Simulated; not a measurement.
# W20F: the cost of one run

Method: DFT PBE, scalar-relativistic, plane waves, PAW.

The COD cell was measured well above room temperature, so it is larger than a cold one.

## (1) The structure to begin with

It takes space group P4mm (No. 99, tetragonal). The conventional cell has a = 6.389 Å, b = 6.389 Å, c = 28.589 Å, α = 90.00°, β = 90.00°, γ = 90.00°. Around W (site symmetry 4mm) lie 4 W at 2.77 Å. Around W (site symmetry 2mm) lie 4 W at 2.77 Å. W (site symmetry m) is surrounded by 8 W at 2.77 Å. W (site symmetry 4mm) is surrounded by 8 W at 2.77 Å. Around W (site symmetry 2mm) lie 8 W at 2.77 Å. Only part of the 12 independent sites is listed.

Coordinates:

```
CELL_PARAMETERS angstrom
6.38920 0.00000 0.00000
0.00000 6.38920 0.00000
0.00000 0.00000 28.58920
ATOMIC_POSITIONS crystal
W 0.25000 0.25000 0.34978
W 0.25000 0.75000 0.34978
W 0.75000 0.25000 0.34978
W 0.75000 0.75000 0.34978
W 0.00000 0.00000 0.40565
W 0.00000 0.50000 0.40565
W 0.50000 0.00000 0.40565
W 0.50000 0.50000 0.40565
W 0.25000 0.25000 0.46152
W 0.25000 0.75000 0.46152
W 0.75000 0.25000 0.46152
W 0.75000 0.75000 0.46152
W 0.00000 0.00000 0.51739
W 0.00000 0.50000 0.51739
W 0.50000 0.00000 0.51739
W 0.50000 0.50000 0.51739
W 0.25000 0.25000 0.57327
W 0.25000 0.75000 0.57327
W 0.75000 0.25000 0.57327
W 0.75000 0.75000 0.57327
F 0.75000 0.75000 0.65022
```

Slab cut from the bulk at the bulk's listed lattice constants, lower half held.

## (2) Relaxing the atoms

The input, input.yaml:

```yaml
crystal:
  lattice:
    - [6.3892, 0.0, 0.0]
    - [0.0, 6.3892, 0.0]
    - [0.0, 0.0, 28.5892001891]
  atoms:
    - { symbol: W, position: [0.25, 0.25, 0.349782433] }
    - { symbol: W, position: [0.25, 0.75, 0.349782433] }
    - { symbol: W, position: [0.75, 0.25, 0.349782433] }
    - { symbol: W, position: [0.75, 0.75, 0.349782433] }
    - { symbol: W, position: [0.0, 0.0, 0.405653187] }
    - { symbol: W, position: [0.0, 0.5, 0.405653187] }
    - { symbol: W, position: [0.5, 0.0, 0.405653187] }
    - { symbol: W, position: [0.5, 0.5, 0.405653187] }
    - { symbol: W, position: [0.25, 0.25, 0.4615239324] }
    - { symbol: W, position: [0.25, 0.75, 0.4615239324] }
    - { symbol: W, position: [0.75, 0.25, 0.4615239324] }
    - { symbol: W, position: [0.75, 0.75, 0.4615239324] }
    - { symbol: W, position: [0.0, 0.0, 0.5173946778] }
    - { symbol: W, position: [0.0, 0.5, 0.5173946778] }
    - { symbol: W, position: [0.5, 0.0, 0.5173946778] }
    - { symbol: W, position: [0.5, 0.5, 0.5173946778] }
    - { symbol: W, position: [0.25, 0.25, 0.5732654317] }
    - { symbol: W, position: [0.25, 0.75, 0.5732654317] }
    - { symbol: W, position: [0.75, 0.25, 0.5732654317] }
    - { symbol: W, position: [0.75, 0.75, 0.5732654317] }
    - { symbol: F, position: [0.75, 0.75, 0.650217567], spin: 1.0 }
basis:
  ecutwfc: 600.0
  fft_grid_basis: typed
kpoints:
  mp_grid: { grid: [4, 4, 1] }
hamiltonian:
  xc: pbe
  pseudopotentials: { kind: paw }
scf:
  occupations: { method: gaussian, width: 0.1 }
output:
  forces: true
  eigenvalues: true
  populations: true
efield:
  axis: 3
  dipole_correction: true
  ramp_width: 0.04
magnetization:
  spin_polarized: true
relax:
  adjacent_minimum: "off"
  f_tol: 0.04
  max_steps: 40
  constraints: [{ sites: [0, 1, 2, 3, 4, 5, 6, 7] }]
```

Run with:

```sh
> dft run input.yaml --threads 4 --pin off --max-ram 8847MiB --backend cpu --events-out ev --progress --plain --runs-dir out
```

**Question.** How long does this run take on 4 threads of Intel Xeon 6975P-C (Granite Rapids), shared host, and how much memory does it need?

About 9.3 min, with a peak of 6.9 GiB.
